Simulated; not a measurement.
# Te3Pt2: Se on a Te site, part 3 of 3

Aim: put Se on a Te site into a supercell of Te3Pt2 (R-3m host), relax it, and see where its spin, its levels and any extra charge sit.

DFT PBE, scalar-relativistic, plane waves, PAW. The steps go on from the part before.

## Step 6: Charge state +1 at the neutral geometry

A uniform background compensates the charge; no finite-size correction is applied.

The input, input.yaml:

```yaml
crystal:
  lattice:
    - [0.0, -6.933399, -1.0e-06]
    - [-12.009, 0.0, 0.0]
    - [0.0, 2.311133, -16.963333]
  atoms:
    - { symbol: Se, position: [0.8619378835, 0.6666714833, 0.5804543693], spin: 0.2 }
    - { symbol: Te, position: [0.3581412546, 0.8311013114, 0.5723547234] }
    - { symbol: Te, position: [0.855965822, 0.3352539319, 0.5725687458] }
    - { symbol: Te, position: [0.3581043917, 0.502274514, 0.5723533262] }
    - { symbol: Te, position: [0.8559935913, -0.0018994211, 0.57255267] }
    - { symbol: Te, position: [0.3560250648, 0.1666787006, 0.5726931961] }
    - { symbol: Te, position: [0.1398337564, 0.6666790966, 0.4283307771] }
    - { symbol: Te, position: [0.6428659522, 0.8324916318, 0.4280173167] }
    - { symbol: Te, position: [0.1424990468, 0.3339826591, 0.4271333245] }
    - { symbol: Te, position: [0.6428807052, 0.5009555101, 0.4280366946] }
    - { symbol: Te, position: [0.1425304657, -0.0005477894, 0.4271189599] }
    - { symbol: Te, position: [0.6436985706, 0.1667160172, 0.427507409] }
    - { symbol: Te, position: [0.9590274627, 0.6666902609, 0.8853883447] }
    - { symbol: Te, position: [0.4566893491, 0.8336953306, 0.8844550595] }
    - { symbol: Te, position: [0.9569973061, 0.3330263315, 0.8838361293] }
    - { symbol: Te, position: [0.4566606916, 0.4996152687, 0.8845040899] }
    - { symbol: Te, position: [0.9570493951, 0.0003854234, 0.8837956441] }
    - { symbol: Te, position: [0.45822693, 0.1666983026, 0.8839925019] }
    - { symbol: Te, position: [0.0412107046, 0.6667420138, 0.1155973494] }
    - { symbol: Te, position: [0.5388164632, 0.8339840876, 0.1147670832] }
    - { symbol: Te, position: [0.0403910417, 0.3337505773, 0.1151253164] }
    - { symbol: Te, position: [0.5387365869, 0.4995046975, 0.1148049623] }
    - { symbol: Te, position: [0.0403237673, -0.0001590737, 0.1150864091] }
    - { symbol: Te, position: [0.5428520406, 0.1667247531, 0.1161237985] }
    - { symbol: Te, position: [0.7520663069, 0.6667189716, 0.264428133] }
    - { symbol: Te, position: [0.2536170403, 0.8328364388, 0.2643777705] }
    - { symbol: Te, position: [0.7550289124, 0.3334141201, 0.2643384024] }
    - { symbol: Te, position: [0.2536725828, 0.5005555364, 0.2643770341] }
    - { symbol: Te, position: [0.7550231418, 4.9201e-06, 0.264324489] }
    - { symbol: Te, position: [0.2578107043, 0.1667077178, 0.2654774359] }
    - { symbol: Te, position: [0.2513662789, 0.6666841454, 0.7350477745] }
    - { symbol: Te, position: [0.7466485637, 0.8333880055, 0.7362627994] }
    - { symbol: Te, position: [0.2405767826, 0.3361739496, 0.7335048028] }
    - { symbol: Te, position: [0.74667045, 0.4999864084, 0.736262792] }
    - { symbol: Te, position: [0.240563143, -0.0027845022, 0.7334980561] }
    - { symbol: Te, position: [0.7423145529, 0.1666839272, 0.7348631419] }
    - { symbol: Pt, position: [0.6509710784, 0.6667324522, 0.9567845595] }
    - { symbol: Pt, position: [0.1506566331, 0.8346281007, 0.9572804711] }
    - { symbol: Pt, position: [0.6511256298, 0.3334598823, 0.9570100652] }
    - { symbol: Pt, position: [0.1506815774, 0.4987789536, 0.9573913462] }
    - { symbol: Pt, position: [0.6511241121, -1.24932e-05, 0.9569672838] }
    - { symbol: Pt, position: [0.1505883208, 0.1667076889, 0.9561448748] }
    - { symbol: Pt, position: [0.3470762269, 0.6667505611, 0.0421725968] }
    - { symbol: Pt, position: [0.8468891208, 0.8333423516, 0.0428724637] }
    - { symbol: Pt, position: [0.3475468226, 0.3317345108, 0.0427800337] }
    - { symbol: Pt, position: [0.846908544, 0.5001582395, 0.0429509146] }
    - { symbol: Pt, position: [0.34745213, 0.0016790178, 0.0427093501] }
    - { symbol: Pt, position: [0.8472324904, 0.1667069699, 0.0422946748] }
    - { symbol: Pt, position: [0.5576941601, 0.6666823435, 0.653788487], spin: 0.2 }
    - { symbol: Pt, position: [0.0489592302, 0.8297085196, 0.6530396132], spin: 0.2 }
    - { symbol: Pt, position: [0.5491722836, 0.3344359038, 0.6530751359] }
    - { symbol: Pt, position: [0.0489555418, 0.5036496962, 0.6530330517], spin: 0.2 }
    - { symbol: Pt, position: [0.5491914637, -0.001050846, 0.6530662763] }
    - { symbol: Pt, position: [0.0481073061, 0.1666747695, 0.6527594544] }
    - { symbol: Pt, position: [0.4464727067, 0.6667041699, 0.3468486178] }
    - { symbol: Pt, position: [0.9483655929, 0.8331996088, 0.3463137095] }
    - { symbol: Pt, position: [0.4505965989, 0.3339017737, 0.3471214077] }
    - { symbol: Pt, position: [0.9484106137, 0.5001976058, 0.3463182405] }
    - { symbol: Pt, position: [0.4505748383, -0.0004531438, 0.3470962145] }
    - { symbol: Pt, position: [0.9495694871, 0.1667192656, 0.3467093124] }
magnetization:
  spin_polarized: true
total_charge: 1
basis:
  ecutwfc: 420
  fft_grid_basis: typed
kpoints:
  mp_grid: { grid: [2, 1, 1] }
hamiltonian:
  xc: pbe
  pseudopotentials: { kind: paw }
scf:
  occupations: { method: gaussian, width: 0.05 }
output:
  forces: true
  stress: false
  eigenvalues: true
  bader: true
  write_density: true
  volumetric_format: npy
  populations: true
```

Started as:

```
$ dft run input.yaml --threads 8 --pin off --max-ram 16384MiB --backend cpu --events-out ev --progress --plain --runs-dir out
```

The program printed:

```text
Warning: RAYON_NUM_THREADS=8 ignored (pool sized by the plan → 8); use --threads N
Engine: dft, aarch64-unknown-linux-gnu
Pseudopotentials: kind: paw
Pseudopotential: Se, paw, valence charge 16, recommended cutoff 420 eV (normal), Se.paw
Pseudopotential: Te, paw, valence charge 16, recommended cutoff 420 eV (normal), Te.paw
Pseudopotential: Pt, paw, valence charge 18, recommended cutoff 420 eV (normal), Pt.paw
Functional definition: PBE
  parameter kappa = 0.804
  parameter beta = 0.06672455060314922
  exchange = pbe_x(kappa = kappa, mu = beta*pi^2/3)
  correlation = pbe_c(beta = beta)
Crystal: 60 atoms, lattice volume = 1412.421 Å³
Basis set: ecut = 420 eV, 27615 PW (Γ), exchange–correlation on 96×162×240 points (8 copies of the dense FFT grid, shifted against one another)
Bands: 605, of which v1, the nominal top of the filled ones, is band 504 counted from 1 (503 counted from 0)
Symmetry: 1 space group operations
Space group: P1 (ITA 1), of the structure as read, at distance tolerance 1.1e-4 Å
Magnetic group: BNS 1.1 (UNI 1), of the structure as read, at distance tolerance 1.1e-4 Å
k-points: 2
Non-local potential: Se, projectors of the file, l = 0: 2, l = 1: 2, l = 2: 3, l = 3: 1
Non-local potential: Te, projectors of the file, l = 0: 2, l = 1: 2, l = 2: 2, l = 3: 2
Non-local potential: Pt, projectors of the file, l = 0: 3, l = 1: 2, l = 2: 2, l = 3: 1
PAW form: soft (Blöchl's): semilocal exchange-correlation on the pseudo side does not see the compensation charge
PAW one-centre angular grid: Se, 590 points (default); XC on 64 Gauss nodes
PAW one-centre angular grid: Te, 590 points (default); XC on 64 Gauss nodes
PAW one-centre angular grid: Pt, 590 points (default); XC on 64 Gauss nodes
Initial density: superposition of atomic densities (chi_scale 0.1, normalization cell)
Starting moments: Σ|m| = 0.8 μB on 4 of 60 sites
Initial wavefunctions: pseudopotential atomic-orbital guess
Functional: x = pbe(κ = 0.804, μ = 0.2195149727645171), c = pbe(β = 0.06672455060314922)
SCF iter   1: F=—  HF=-550361.067365 eV  |F-HF|=—  |Δ(HF+E_count)|=         —  Δρ=2.64e-2 (↑2.64e-2 ↓2.58e-2)  dr2=3.44e1  dr2_m=3.95e-2  M=0.037 μB ∫|m|=0.094 μB  β_m=0.30  ethr=3.10e-3  ⟨swp⟩=6.0  Hψ=8774  notcnv=0  defer=38
Mixer restart at iter 1: flushing history
preconditioner: auto → Resta (q_TF=auto, 2.579 Å⁻¹)  ε∞=6.8  [insulator: Δε(μ)=0.055 eV  Ē_g=8.751 eV  σ=0.050 eV  W_gap=0.56  n_scr=406 (ndim 8)  ℏωp=21.1 eV  f_vac=0.005  D(μ)=20.71/eV (n_scr^D=104)  ε∞_Penn≈6.8]
spin=Collinear: Resta preconditioning applied to the charge; magnetization (m = ρ↑ − ρ↓) channel mixes plain (no charge-response kernel on spin).
SCF iter   2: F=—  HF=-550356.846664 eV  |F-HF|=—  |Δ(HF+E_count)|=    4.22e0  Δρ=1.58e-2 (↑1.58e-2 ↓1.54e-2)  dr2=8.51e0  dr2_m=2.03e-2  M=0.023 μB ∫|m|=0.068 μB  β_m=0.43  ethr=3.10e-3  ⟨swp⟩=2.0  Hψ=2986  notcnv=0  defer=352
[... 13 lines left out ...]
SCF iter  16: F=—  HF=-550355.587337 eV  |F-HF|=—  |Δ(HF+E_count)|=   1.85e-7  Δρ=1.01e-6 (↑1.01e-6 ↓1.00e-6)  dr2=1.61e-7  dr2_m=3.50e-12  M=0.000 μB ∫|m|=0.000 μB  β_m=0.58  ethr=1.74e-10  ⟨swp⟩=2.0  Hψ=2874  notcnv=0  defer=364
SCF iter  17: F=—  HF=-550355.587337 eV  |F-HF|=—  |Δ(HF+E_count)|=   5.41e-8  Δρ=5.49e-7 (↑5.49e-7 ↓5.49e-7)  dr2=4.36e-8  dr2_m=7.83e-13  M=0.000 μB ∫|m|=0.000 μB  β_m=0.76  ethr=1.60e-11  ⟨swp⟩=1.0  Hψ=2420  notcnv=0  defer=364
SCF iter  18: F=-550355.587337 eV  HF=-550355.587337 eV  |F-HF|=3.10e-8  |Δ(HF+E_count)|=   3.88e-8  Δρ=4.00e-7 (↑4.00e-7 ↓4.00e-7)  dr2=3.66e-8  dr2_m=1.11e-13  M=0.000 μB ∫|m|=0.000 μB  ethr=4.33e-12  ⟨swp⟩=10.5  Hψ=12276  notcnv=0
SCF 1 converged in 18 iterations: F = -550355.587337 eV  dr2 = 3.66e-8
[... 104 lines left out ...]
    10     Te     15.9496     0.0000
    11     Te     15.9379     0.0000
    12     Te     15.8943     0.0000
    13     Te     15.8795     0.0000
    14     Te     15.8847     0.0000
    15     Te     15.8797     0.0000
    16     Te     15.8844     0.0000
    17     Te     15.9060     0.0000
    18     Te     15.8803     0.0000
    19     Te     15.8916     0.0000
    20     Te     15.8847     0.0000
    21     Te     15.8917     0.0000
    22     Te     15.8846     0.0000
    23     Te     15.8779     0.0000
    24     Te     15.9498     0.0000
    25     Te     15.9485    -0.0000
    26     Te     15.9424     0.0000
    27     Te     15.9482    -0.0000
    28     Te     15.9424     0.0000
    29     Te     15.9591    -0.0000
    30     Te     15.9153    -0.0000
    31     Te     15.9364     0.0000
    32     Te     15.9331    -0.0000
    33     Te     15.9364     0.0000
    34     Te     15.9331    -0.0000
    35     Te     15.9427     0.0000
    36     Pt     17.8953     0.0000
    37     Pt     17.8897     0.0000
    38     Pt     17.8909     0.0000
    39     Pt     17.8897     0.0000
    40     Pt     17.8909     0.0000
    41     Pt     17.8948     0.0000
    42     Pt     17.8909     0.0000
    43     Pt     17.8925     0.0000
    44     Pt     17.8915     0.0000
    45     Pt     17.8925     0.0000
    46     Pt     17.8916     0.0000
    47     Pt     17.8926     0.0000
    48     Pt     17.7386    -0.0000
    49     Pt     17.7345     0.0000
    50     Pt     17.7836    -0.0000
    51     Pt     17.7345     0.0000
    52     Pt     17.7835    -0.0000
    53     Pt     17.7859     0.0000
    54     Pt     17.7758     0.0000
    55     Pt     17.7807    -0.0000
    56     Pt     17.7768     0.0000
    57     Pt     17.7807    -0.0000
    58     Pt     17.7767     0.0000
    59     Pt     17.7804    -0.0000
  spilling = 0.005425 (of n_electrons = 1007.000000)
--- Bader charges: 60 sites ---
  site symbol  charge [e]  shift [e]    m [muB]
     0     Se     -0.1519     0.0015     0.0000
     1     Te      0.2701     0.0003     0.0000
     2     Te      0.2726     0.0003     0.0000
     3     Te      0.2702     0.0003     0.0000
     4     Te      0.2727     0.0003     0.0000
     5     Te      0.2715     0.0003     0.0000
     6     Te      0.2920     0.0003     0.0000
     7     Te      0.2840     0.0004     0.0000
     8     Te      0.2734     0.0004     0.0000
     9     Te      0.2841     0.0004     0.0000
    10     Te      0.2733     0.0004     0.0000
    11     Te      0.2854     0.0004     0.0000
    12     Te      0.3862     0.0011     0.0000
    13     Te      0.3962     0.0011     0.0000
    14     Te      0.3916     0.0011     0.0000
    15     Te      0.3960     0.0011     0.0000
    16     Te      0.3918     0.0011     0.0000
    17     Te      0.3801     0.0010     0.0000
    18     Te      0.3940     0.0010     0.0000
    19     Te      0.3891     0.0011     0.0000
    20     Te      0.3957     0.0011     0.0000
    21     Te      0.3891     0.0011     0.0000
    22     Te      0.3959     0.0011     0.0000
    23     Te      0.3962     0.0011     0.0000
    24     Te      0.2653     0.0003     0.0000
    25     Te      0.2659     0.0003     0.0000
    26     Te      0.2721     0.0003     0.0000
    27     Te      0.2661     0.0003     0.0000
    28     Te      0.2720     0.0003     0.0000
    29     Te      0.2608     0.0003     0.0000
    30     Te      0.2961     0.0003     0.0000
    31     Te      0.2801     0.0003     0.0000
    32     Te      0.2804     0.0003     0.0000
    33     Te      0.2802     0.0003     0.0000
    34     Te      0.2804     0.0003     0.0000
    35     Te      0.2706     0.0003     0.0000
    36     Pt     -0.3691     0.0010     0.0000
    37     Pt     -0.3675     0.0011     0.0000
    38     Pt     -0.3674     0.0011     0.0000
    39     Pt     -0.3672     0.0011     0.0000
    40     Pt     -0.3670     0.0011     0.0000
    41     Pt     -0.3705     0.0011     0.0000
    42     Pt     -0.3686     0.0011     0.0000
    43     Pt     -0.3703     0.0011     0.0000
    44     Pt     -0.3670     0.0011     0.0000
    45     Pt     -0.3708     0.0011     0.0000
    46     Pt     -0.3667     0.0011     0.0000
    47     Pt     -0.3663     0.0010     0.0000
    48     Pt     -0.3866     0.0010     0.0000
    49     Pt     -0.3842     0.0011     0.0000
    50     Pt     -0.4813     0.0006     0.0000
    51     Pt     -0.3843     0.0011     0.0000
    52     Pt     -0.4813     0.0006     0.0000
    53     Pt     -0.4815     0.0006     0.0000
    54     Pt     -0.4757     0.0006     0.0000
    55     Pt     -0.4809     0.0006     0.0000
    56     Pt     -0.4776     0.0006     0.0000
    57     Pt     -0.4810     0.0006     0.0000
    58     Pt     -0.4777     0.0006     0.0000
    59     Pt     -0.4791     0.0006     0.0000
  estimated error of the sums over rays = 5.4e-4 e
```

Run time: 5.7 min. Hardware: 8 threads of Arm Neoverse N1, shared host; peak memory 11 GiB.

Change of density from the neutral defect, for each electron.

Change of density from the neutral defect, for each electron in a lattice plane of the grid's cell (edges 6.93 and 17.12 Å, at 0.667 of the third edge), which holds Se and Te and Pt.

Ten even steps from ' ' (-2.99 × 10⁻³ e/Å³) to '@' (0.50 × 10⁻³ e/Å³):
```
############@@%%%%%%
**####%%%%####%%##@@
**####%%%%######++++
****++==**##%%%%##**
##**%%##++##########
##++==**##++##**##%%
####**####++****##++
++##%%##**######****
++############++--==
**::..++##%%####****
**@@**..############
----####**##**##%%##
**++##**########++##
##%%##**%%==####..::
############--##@@**
**++**####**::  ==##
%%**++####**########
##%%%%%%**++##%%####
**%%%%**%%####%%####
%%%%##%%%%##%%@@%%%%
```
Columns run along the first of these edges and rows up along the second, over one cell in 10 and 20 even steps from the bottom left corner. Atoms in the plane (fractional): Se at (0.86, 0.58), Te at (0.14, 0.43), Te at (0.96, 0.89), Te at (0.04, 0.12), Te at (0.75, 0.26), Te at (0.25, 0.74), Pt at (0.65, 0.96), Pt at (0.35, 0.04), Pt at (0.56, 0.65), Pt at (0.45, 0.35).

> Where does the charge come from or go?

- The hole is spread through the supercell, as for a shallow or band-like state: under 10 % lies on the atoms within 3.2 Å of the site, which are under 10 % of all atoms.
- Neither charge state has a moment in this calculation.

## Step 7: What came out

What follows sums up all 3 parts.

| quantity | value |
| --- | --- |
| gap of the perfect supercell on its mesh | 0.05 eV |
| neutral defect | moment 0.00 μB, largest force 0.05 eV/Å |
| charge +1 | moment 0.00 μB, largest force 0.08 eV/Å |

The state is spread through the supercell, as for a shallow or band-like state: under 10 % lies on the atoms within 3.2 Å of the site, which are under 10 % of all atoms. Its character is Te 5p (65 %) and Pt 5d (25 %). The hole is spread through the supercell, as for a shallow or band-like state: under 10 % lies on the atoms within 3.2 Å of the site, which are under 10 % of all atoms. Neither charge state has a moment in this calculation. In a cell this small the defect feels its images, so levels broaden into bands. These runs have no spin-orbit coupling; with Pt, Te it would split and shift bands.
